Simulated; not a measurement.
# WC(001): molecular dynamics, part 2 of 2

Purpose: to see how the atoms of the slab or sheet move when hot. The start is relaxed first. Runs: 160 steps of 1 fs under a Nosé-Hoover thermostat at 500 K; 210 steps of 1 fs under a Langevin thermostat at 750 K. The slab cell is 2×2.

DFT PBEsol, plane waves, PAW, scalar-relativistic, no spin polarisation.

## 7. Positions and forces

Extended XYZ, with forces in eV/Å:

```xyz
16
Lattice="5.801 0.000 0.000 -2.901 5.024 0.000 0.000 0.000 15.252" Properties=species:S:1:pos:R:3:forces:R:3 pbc="T T T" time_fs=27.0 T=345 dE=0.2518
W     0.000    0.000    1.000   -0.152    0.135    0.127
C     1.455    0.841    2.305   -0.086   -0.185   -0.225
W     0.065    0.032    3.844   -1.765   -0.076    0.072
C     1.549    0.875    4.944   -0.923   -0.331    0.376
W    -1.450    2.512    1.000   -0.213   -0.065   -0.162
C    -0.028    3.368    2.296    0.203   -0.263   -0.003
W    -1.475    2.579    3.825    0.768   -1.656    0.353
C     0.032    3.355    4.953   -0.355   -0.223   -0.156
W     2.901    0.000    1.000    0.148    0.137    0.064
C     4.339    0.843    2.325    0.270    0.025    0.001
W     2.913   -0.022    3.856    1.028    1.000   -0.421
C     4.383    0.891    4.936    0.037   -0.217   -0.549
W     1.450    2.512    1.000   -0.146    0.040   -0.161
C     2.888    3.347    2.302    0.132    0.219    0.049
W     1.420    2.483    3.808    1.013    1.440    0.551
C     2.866    3.373    4.913    0.042    0.022    0.084
16
Lattice="5.801 0.000 0.000 -2.901 5.024 0.000 0.000 0.000 15.252" Properties=species:S:1:pos:R:3:forces:R:3 pbc="T T T" time_fs=53.0 T=274 dE=0.3924
W     0.000    0.000    1.000    0.127    0.179   -0.279
C     1.480    0.814    2.293   -0.047    0.344    0.325
W     0.075    0.052    3.849   -2.142   -0.929   -0.319
C     1.413    0.812    5.023    1.283    0.635   -0.840
W    -1.450    2.512    1.000    0.016    0.123   -0.300
C     0.026    3.323    2.301   -0.285    0.545    0.083
W    -1.478    2.592    3.821    0.395   -1.304    0.046
C    -0.019    3.328    4.953    0.281    0.314   -0.180
W     2.901    0.000    1.000    0.454   -0.046    0.079
C     4.379    0.855    2.291   -0.272   -0.094    0.252
W     2.946   -0.013    3.864   -1.067    0.811   -0.196
C     4.364    0.913    4.876    0.090   -0.353    0.523
W     1.450    2.512    1.000    0.284   -0.041   -0.274
C     2.918    3.392    2.296   -0.177   -0.476    0.035
W     1.423    2.494    3.802    0.883    0.386    1.445
C     2.840    3.382    4.932    0.176   -0.095   -0.400
16
Lattice="5.801 0.000 0.000 -2.901 5.024 0.000 0.000 0.000 15.252" Properties=species:S:1:pos:R:3:forces:R:3 pbc="T T T" time_fs=80.0 T=348 dE=0.3644
W     0.000    0.000    1.000    0.043    0.200    0.386
C     1.452    0.873    2.325   -0.129   -0.438   -0.494
W     0.018    0.046    3.843    0.320    0.181    0.033
C     1.609    0.929    4.869   -1.975   -0.960    1.733
W    -1.450    2.512    1.000   -0.033    0.096    0.012
C    -0.023    3.411    2.307    0.184   -0.823   -0.115
W    -1.461    2.550    3.818    1.186   -0.294    0.753
C     0.044    3.397    4.936   -0.509   -0.542    0.062
W     2.901    0.000    1.000   -0.013    0.340    0.228
C     4.345    0.849    2.337    0.312    0.026   -0.353
W     2.957    0.026    3.858    0.348   -0.176   -1.054
C     4.398    0.877    5.003    0.145    0.208   -0.803
W     1.450    2.512    1.000   -0.218    0.140    0.017
C     2.889    3.323    2.307    0.159    0.653   -0.033
W     1.458    2.531    3.835    0.023    1.311   -1.045
C     2.908    3.393    4.897    0.156    0.080    0.673
16
Lattice="5.801 0.000 0.000 -2.901 5.024 0.000 0.000 0.000 15.252" Properties=species:S:1:pos:R:3:forces:R:3 pbc="T T T" time_fs=107.0 T=248 dE=0.6207
W     0.000    0.000    1.000    0.235    0.139   -0.395
C     1.448    0.836    2.302    0.383    0.359    0.433
W    -0.030    0.034    3.839    1.503   -0.743   -0.166
C     1.314    0.802    5.002    2.220    1.124   -1.173
W    -1.450    2.512    1.000    0.123    0.370   -0.047
C     0.035    3.300    2.316   -0.182    0.912    0.040
W    -1.413    2.494    3.835   -0.439    2.365    0.095
C     0.024    3.383    4.930   -0.133    0.407   -0.066
W     2.901    0.000    1.000   -0.153   -0.110   -0.015
C     4.361    0.848    2.260   -0.254   -0.037    0.338
W     2.952    0.067    3.834   -2.305   -1.003    0.615
C     4.375    0.897    4.930   -0.502   -0.461    0.930
W     1.450    2.512    1.000    0.249    0.016   -0.016
C     2.897    3.410    2.301    0.098   -0.922    0.074
W     1.501    2.592    3.861   -0.405   -2.004    0.428
C     2.985    3.403    5.003   -0.438   -0.412   -1.075
16
Lattice="5.801 0.000 0.000 -2.901 5.024 0.000 0.000 0.000 15.252" Properties=species:S:1:pos:R:3:forces:R:3 pbc="T T T" time_fs=133.0 T=187 dE=0.7813
W     0.000    0.000    1.000    0.355    0.052    0.456
C     1.487    0.880    2.327   -0.732   -0.306   -0.587
W    -0.029    0.009    3.836    1.550    1.074    0.391
C     1.562    0.972    4.839   -2.317   -1.317    2.237
W    -1.450    2.512    1.000    0.518    0.107    0.282
C     0.036    3.440    2.312   -0.295   -1.290   -0.127
W    -1.373    2.495    3.854   -0.899    0.968    0.309
C     0.008    3.458    4.945    0.193   -0.749   -0.103
W     2.901    0.000    1.000    0.050    0.448   -0.195
C     4.369    0.846    2.328    0.136   -0.020   -0.239
W     2.887    0.076    3.819    1.920   -1.472   -0.371
C     4.325    0.817    5.031    0.785    0.615   -1.136
W     1.450    2.512    1.000    0.163    0.288    0.420
C     2.948    3.294    2.318   -0.320    0.983   -0.032
W     1.522    2.601    3.883   -2.160    0.167   -2.408
C     2.937    3.373    4.920    1.053    0.452    1.105
16
Lattice="5.801 0.000 0.000 -2.901 5.024 0.000 0.000 0.000 15.252" Properties=species:S:1:pos:R:3:forces:R:3 pbc="T T T" time_fs=160.0 T=248 dE=0.7459
W     0.000    0.000    1.000   -0.410    0.128   -0.469
C     1.393    0.840    2.287    0.991    0.243    0.524
W     0.032    0.009    3.847   -0.356   -0.259   -0.441
C     1.332    0.822    5.045    2.115    0.931   -1.327
W    -1.450    2.512    1.000   -0.242    0.055    0.168
C    -0.022    3.290    2.311    0.458    1.113    0.014
W    -1.369    2.539    3.874   -1.335    0.582   -1.080
C     0.117    3.398    4.936   -0.976    0.558    0.566
W     2.901    0.000    1.000   -0.301   -0.039   -0.078
C     4.329    0.840    2.282    0.031    0.120    0.224
W     2.850    0.044    3.812    0.857    0.136    1.006
C     4.397    0.869    4.844   -1.033   -0.573    1.248
W     1.450    2.512    1.000    0.020    0.168    0.143
C     2.871    3.420    2.300    0.407   -1.069    0.120
W     1.493    2.583    3.861    0.763   -1.710    0.335
C     3.047    3.392    5.021   -0.991   -0.382   -0.952
```

Reading of run 1. Against a set 500 K the second half averages 323 K with a spread of 71 K (in equilibrium 12 atoms would scatter by about 118 K, over a far longer run); 33 meV/atom has gone into potential energy, and a thermostat that acts over some 100 fs has not made it up in 160 fs. The conserved energy strays from its start by at most 0.13 meV/atom, 0.5 % of the mean kinetic energy, so a step of 1 fs is short enough over this time. The farthest move is 0.20 Å, against a mean nearest distance of 2.0 Å at the start: no atom has changed site so far.

## 8. Run 2

210 steps of 1 fs under a Langevin thermostat at 750 K, starting from the last frame of an earlier run, with new velocities.

Input file input.yaml:

```yaml
accuracy: low
crystal:
  lattice:
    - [5.8014, 0.0, 0.0]
    - [-2.9007, 5.02416, 0.0]
    - [0.0, 0.0, 15.251885]
  atoms:
    - { symbol: W, position: [0.0, 0.0, 0.0655657] }
    - { symbol: C, position: [0.32363901, 0.16710771, 0.1499157] }
    - { symbol: W, position: [0.0063154, 0.00172149, 0.25220205] }
    - { symbol: C, position: [0.31144207, 0.16369412, 0.33074963] }
    - { symbol: W, position: [-1.0e-08, 0.49999999, 0.0655657] }
    - { symbol: C, position: [0.3235659, 0.65487257, 0.15153818] }
    - { symbol: W, position: [0.01666443, 0.50534453, 0.25402257] }
    - { symbol: C, position: [0.35829365, 0.67632695, 0.3236372] }
    - { symbol: W, position: [0.50000001, 0.0, 0.0655657] }
    - { symbol: C, position: [0.82971174, 0.16710901, 0.14963969] }
    - { symbol: W, position: [0.49567086, 0.00882304, 0.24993095] }
    - { symbol: C, position: [0.84436667, 0.17298916, 0.31760237] }
    - { symbol: W, position: [0.5, 0.49999999, 0.0655657] }
    - { symbol: C, position: [0.83527935, 0.6807187, 0.15081852] }
    - { symbol: W, position: [0.514406, 0.51418492, 0.25315079] }
    - { symbol: C, position: [0.86287449, 0.67523297, 0.32922704] }
basis:
  ecutwfc: 420.0
kpoints:
  mp_grid: { grid: [3, 3, 1] }
hamiltonian:
  xc: pbesol
  pseudopotentials: { kind: paw, paw: { folder: soft_1 } }
scf:
  occupations: { method: fermi_dirac, width: 0.1 }
  lower_state_search: "off"
md:
  timestep: 1
  n_steps: 210
  ensemble: nvt_langevin
  temperature: 750.0
  initial_velocities: maxwell_boltzmann
  seed: 726727
  friction: 0.05
  constraints: [{ sites: [0, 4, 8, 12] }]
```

Run with:

```
$ dft run input.yaml --threads 2 --pin off --max-ram 5120MiB --backend cpu --events-out ev --progress --plain --runs-dir out
```

What it wrote, shortened:

```text
Warning: md: disabling space-group detection — thermal motion breaks the input geometry's symmetry, so no spatial operation reduces the k-mesh or symmetrises the density; time reversal is kept, so that k and −k are solved as one point where they differ and the mesh holds both, and exact [...]
Warning: <dir> the record states the generating functional pbe (its physics header spells it `PBE`), which answers neither for hamiltonian.xc's functional nor for the pbesol family's — results may be inconsistent (PPs are generated against a specific XC)
[...]
Warning: RAYON_NUM_THREADS=2 ignored (pool sized by the plan → 2); use --threads N
[...]
Pseudopotentials: kind: paw
[...]
md step     0: t =     0.00 fs  T =   750.0 K  F+E_penalty+E_count = -84018.69871024 eV  E_kin = 1.163340 eV  (12 SCF iters)
[...]
md step     4: t =     4.00 fs  T =   739.6 K  F+E_penalty+E_count = -84018.39936676 eV  E_kin = 1.147285 eV  (8 SCF iters)
[...]
md step     8: t =     8.00 fs  T =   639.0 K  F+E_penalty+E_count = -84018.15259371 eV  E_kin = 0.991166 eV  (6 SCF iters)
[...]
md step    12: t =    12.00 fs  T =   599.3 K  F+E_penalty+E_count = -84018.14318059 eV  E_kin = 0.929619 eV  (6 SCF iters)
[...]
md step    16: t =    16.00 fs  T =   766.0 K  F+E_penalty+E_count = -84018.21168999 eV  E_kin = 1.188102 eV  (6 SCF iters)
md step    17: t =    17.00 fs  T =   743.5 K  F+E_penalty+E_count = -84018.22636608 eV  E_kin = 1.153268 eV  (6 SCF iters)
```

## 9. The output, continued: dynamics from the last frame of the run before

Output, continued, shortened:

```text
md step    18: t =    18.00 fs  T =   907.2 K  F+E_penalty+E_count = -84018.23727493 eV  E_kin = 1.407105 eV  (6 SCF iters)
[...]
md step    36: t =    36.00 fs  T =   554.0 K  F+E_penalty+E_count = -84018.50252026 eV  E_kin = 0.859344 eV  (6 SCF iters)
[...]
md step    54: t =    54.00 fs  T =   946.9 K  F+E_penalty+E_count = -84018.42431662 eV  E_kin = 1.468685 eV  (6 SCF iters)
[...]
  atom   3  W     -2.39561396    -3.97683841    -0.32535288
  atom   4  C      1.84608016     0.23039194     0.62213797
  atom   5  W     -0.12088158     0.67318668    -0.31026276
  atom   6  C     -0.45006936    -0.66551288     0.42726398
  atom   7  W     -0.82503026     4.75244610    -0.18740385
  atom   8  C      0.29702583     0.12982997     0.44825096
[...]
--- MD trajectory: 210 steps, t = 0.0 → 210.0 fs ---
  final state: T = 832.8 K   F+E_penalty+E_count = -84018.50489520 eV   E_kin = 1.291850 eV
```

Wall time 29 min (2 threads of Arm Neoverse V2, shared host); peak memory 0.85 GiB.

## 10. The trajectory

The trajectory, every 9 steps (energies from step 0); msd is the mean square displacement from the start, of the atoms that may move:

```
time (fs)  T (K)  potential energy change (meV/atom)  msd C (Å²)  msd W (Å²)
      0.0    750                                 0.0       0.000       0.000
      9.0    622                                35.6       0.010       0.000
     18.0    907                                28.8       0.022       0.002
     27.0    897                                 6.3       0.026       0.005
     36.0    554                                12.3       0.028       0.008
     45.0    353                                29.8       0.028       0.011
     54.0    947                                17.1       0.018       0.012
     63.0    634                                16.7       0.017       0.013
     72.0    319                                38.2       0.023       0.013
     81.0    594                                24.0       0.019       0.012
     90.0    709                                10.7       0.021       0.013
     99.0    454                                29.0       0.032       0.011
    108.0    696                                25.9       0.035       0.010
    117.0    703                                31.0       0.029       0.010
    126.0    939                                38.9       0.019       0.010
    135.0    864                                36.8       0.015       0.010
    144.0    756                                39.9       0.021       0.009
    153.0    987                                38.7       0.029       0.008
    162.0    782                                38.9       0.024       0.008
    171.0    584                                18.3       0.020       0.008
    180.0    795                                 3.1       0.027       0.008
    189.0    657                                26.2       0.037       0.010
    198.0    777                                32.3       0.029       0.013
    207.0    609                                18.8       0.020       0.017
    210.0    833                                12.1       0.019       0.018
```

time (fs), T (K) and a bar:
```
      0.0        750 #####################
      9.0        622 ##############
     18.0        907 #############################
     27.0        897 ############################
     37.0        503 ########
     46.0        417 ###
     55.0        863 ###########################
     64.0        566 ###########
     73.0        359 
     82.0        612 #############
     91.0        740 ####################
    100.0        437 ####
    110.0        837 #########################
    119.0        751 #####################
    128.0        663 ################
    137.0        927 ##############################
    146.0        923 ##############################
    155.0        784 ######################
    164.0        818 ########################
    173.0        634 ##############
    183.0        735 ####################
    192.0        670 ################
    201.0        664 ################
    210.0        833 #########################
```

## 11. Frames from the trajectory

Positions (Å) and forces (eV/Å):

```xyz
16
Lattice="5.801 0.000 0.000 -2.901 5.024 0.000 0.000 0.000 15.252" Properties=species:S:1:pos:R:3:forces:R:3 pbc="T T T" time_fs=35.0 T=725 dE=0.1359
W     0.000    0.000    1.000   -0.297   -0.254    0.065
C     1.438    0.810    2.179    0.425    0.603    2.214
W     0.037   -0.024    3.959    0.689    1.907   -1.574
C     1.587    0.914    4.941   -0.819   -0.523    0.030
W    -1.450    2.512    1.000    0.156    0.319    0.333
C    -0.026    3.498    2.270    0.648   -2.380    0.789
W    -1.346    2.522    3.873   -1.328    1.469   -0.347
C     0.067    3.396    4.983    0.544    0.147   -0.676
W     2.901    0.000    1.000    0.726    0.828   -1.173
C     4.460    0.890    2.333   -1.015   -0.584   -0.047
W     2.968    0.039    3.828   -0.276   -0.226    0.506
C     4.353    0.951    5.000    0.669   -1.465    0.067
W     1.450    2.512    1.000   -0.025    0.532   -0.232
C     2.880    3.323    2.309    0.604    0.459    0.235
W     1.537    2.548    3.858   -0.750    0.207    0.231
C     2.963    3.412    5.045    0.049   -1.040   -0.420
16
Lattice="5.801 0.000 0.000 -2.901 5.024 0.000 0.000 0.000 15.252" Properties=species:S:1:pos:R:3:forces:R:3 pbc="T T T" time_fs=70.0 T=442 dE=0.5520
W     0.000    0.000    1.000    0.330    0.295    1.047
C     1.522    0.809    2.389   -1.014    0.462   -0.709
W     0.008    0.027    4.013    1.711   -0.944   -2.106
C     1.449    0.891    5.067    0.892   -0.017   -1.228
W    -1.450    2.512    1.000    1.081   -0.725    0.057
C     0.119    3.281    2.299   -1.331    0.863    0.238
W    -1.321    2.526    3.911   -2.257   -0.325   -1.829
C     0.077    3.392    4.896    0.537    0.316    1.319
W     2.901    0.000    1.000   -0.257   -0.418   -0.567
C     4.246    0.739    2.305    2.538    1.475   -0.026
W     2.961    0.024    3.793   -0.565    0.487    2.418
C     4.434    0.920    5.041   -0.923   -0.517   -0.024
W     1.450    2.512    1.000    0.963   -0.617   -0.023
C     3.035    3.373    2.214   -1.670   -0.220    1.589
W     1.553    2.547    3.862   -0.045   -1.288   -0.360
C     2.996    3.267    4.986    0.011    1.173    0.205
16
Lattice="5.801 0.000 0.000 -2.901 5.024 0.000 0.000 0.000 15.252" Properties=species:S:1:pos:R:3:forces:R:3 pbc="T T T" time_fs=105.0 T=591 dE=0.4600
W     0.000    0.000    1.000    0.318   -0.454    0.711
C     1.499    0.846    2.171   -0.647    0.053    2.045
W     0.048    0.036    3.987   -0.279    0.499   -1.143
C     1.566    0.931    4.934   -0.790   -0.093    0.055
W    -1.450    2.512    1.000    0.197    0.388    1.104
C     0.016    3.393    2.304    0.255   -0.612    0.176
W    -1.353    2.559    3.944   -0.899    0.801   -0.326
C     0.147    3.413    5.061   -0.832    0.377   -1.347
W     2.901    0.000    1.000    0.754   -0.195   -0.816
C     4.397    0.834    2.251   -0.145    0.142    1.170
W     2.938    0.043    3.848   -0.258   -0.558   -0.362
C     4.222    0.920    4.985    2.090   -0.546    0.571
W     1.450    2.512    1.000    0.586    0.708    0.143
C     2.986    3.314    2.477   -0.179    1.055   -2.005
W     1.542    2.616    3.843   -0.936   -1.449    1.446
C     2.893    3.442    5.143    0.766   -0.117   -1.421
16
Lattice="5.801 0.000 0.000 -2.901 5.024 0.000 0.000 0.000 15.252" Properties=species:S:1:pos:R:3:forces:R:3 pbc="T T T" time_fs=140.0 T=854 dE=0.6059
W     0.000    0.000    1.000    0.525    0.817   -0.477
C     1.510    0.823    2.393   -0.555    0.510   -1.355
W     0.092    0.020    3.896   -2.755    0.114   -1.463
C     1.440    0.867    4.906    1.558    1.192    0.902
W    -1.450    2.512    1.000   -0.325    0.210   -0.168
C    -0.068    3.362    2.267    1.004    0.294    0.538
W    -1.353    2.597    3.934   -1.204   -2.527   -0.747
C     0.099    3.340    5.019   -0.474    0.469    0.014
W     2.901    0.000    1.000   -0.185    0.433   -0.223
C     4.400    0.873    2.234   -0.479   -0.343    1.615
W     2.895   -0.044    3.826    1.857    2.420    0.654
C     4.363    0.826    4.962    0.083    0.473   -0.780
W     1.450    2.512    1.000   -0.470   -0.410   -0.040
C     2.804    3.406    2.205    1.640   -0.205    1.297
W     1.562    2.691    3.842   -1.735   -4.474   -0.330
C     2.919    3.329    5.003    1.516    1.024    0.560
16
Lattice="5.801 0.000 0.000 -2.901 5.024 0.000 0.000 0.000 15.252" Properties=species:S:1:pos:R:3:forces:R:3 pbc="T T T" time_fs=175.0 T=631 dE=0.1636
W     0.000    0.000    1.000    0.402   -0.228    0.067
C     1.465    0.853    2.268    0.294   -0.261    0.707
W     0.101    0.045    3.875   -1.107    0.267   -0.411
C     1.526    0.892    4.984    0.212    0.250   -1.132
W    -1.450    2.512    1.000    0.454   -0.211    1.129
C     0.140    3.286    2.460   -2.267    0.991   -2.504
W    -1.445    2.517    3.908    1.825   -0.481   -0.575
C     0.001    3.415    5.035    0.579   -0.418   -1.237
W     2.901    0.000    1.000    0.362   -0.485    0.085
C     4.369    0.772    2.274   -0.056    0.882    0.393
W     2.945   -0.022    3.818    0.595    1.636    1.754
C     4.460    0.831    4.990   -0.873    0.018   -0.907
W     1.450    2.512    1.000    0.381    0.267    0.083
C     2.959    3.353    2.344   -0.222   -0.041   -0.673
W     1.507    2.588    3.808    0.727   -1.601    3.055
C     3.037    3.458    4.978   -1.305   -0.586    0.166
16
Lattice="5.801 0.000 0.000 -2.901 5.024 0.000 0.000 0.000 15.252" Properties=species:S:1:pos:R:3:forces:R:3 pbc="T T T" time_fs=210.0 T=833 dE=0.1938
W     0.000    0.000    1.000    0.177   -0.001   -0.084
C     1.440    0.884    2.299    0.571   -0.290   -0.061
W     0.116    0.130    3.838   -2.396   -3.977   -0.325
C     1.450    0.871    4.963    1.846    0.230    0.622
W    -1.450    2.512    1.000   -0.121    0.673   -0.310
C     0.045    3.403    2.287   -0.450   -0.665    0.427
W    -1.417    2.396    3.823   -0.825    4.752   -0.187
C    -0.033    3.385    4.878    0.297    0.130    0.448
W     2.901    0.000    1.000   -0.032    0.345   -0.269
C     4.354    0.890    2.269    0.277   -0.753    0.153
W     2.989    0.054    3.818   -1.363   -0.746    0.965
C     4.460    0.878    4.999   -0.690   -1.037    0.039
W     1.450    2.512    1.000   -0.006    0.401   -0.551
C     2.843    3.350    2.291    1.102    0.136    0.192
W     1.455    2.538    3.853    0.607    0.575   -1.117
C     2.900    3.380    4.863    1.007    0.225    0.059
```

On run 2: Against a set 750 K the second half averages 757 K with a spread of 113 K (in equilibrium 12 atoms would scatter by about 177 K, over a far longer run). The farthest move is 0.33 Å, against a mean nearest distance of 2.0 Å at the start: no atom has changed site so far.

## 12. Results

The summary covers parts 1 to 2.

| quantity | value |
| --- | --- |
| relaxation of the start | 4 moves, 4.022 eV lower |
| run 1: length | 160 steps of 1 fs |
| run 1: temperature, first and last step | 500 and 248 K |
| run 1: temperature, second half | mean 323 K, from 184 to 457 K |
| run 1: potential energy, second half | +33 meV/atom from this run's first step |
| run 1: largest change of the conserved energy | 0.13 meV/atom |
| run 1: mean square displacement, second half | C 0.008, W 0.005 Å² |
| run 2: length | 210 steps of 1 fs |
| run 2: temperature, first and last step | 750 and 833 K |
| run 2: temperature, second half | mean 757 K, from 527 to 1007 K |
| run 2: potential energy, second half | +29 meV/atom from this run's first step |
| run 2: mean square displacement, second half | C 0.025, W 0.010 Å² |

Mean temperatures of the second halves: 323 K, 757 K. In the last run: the farthest move is 0.33 Å, against a mean nearest distance of 2.0 Å at the start: no atom has changed site so far. 210 fs on 16 atoms is far too short and small for converged averages. The settings are cheap ones for dynamics (low accuracy level or one k-point).
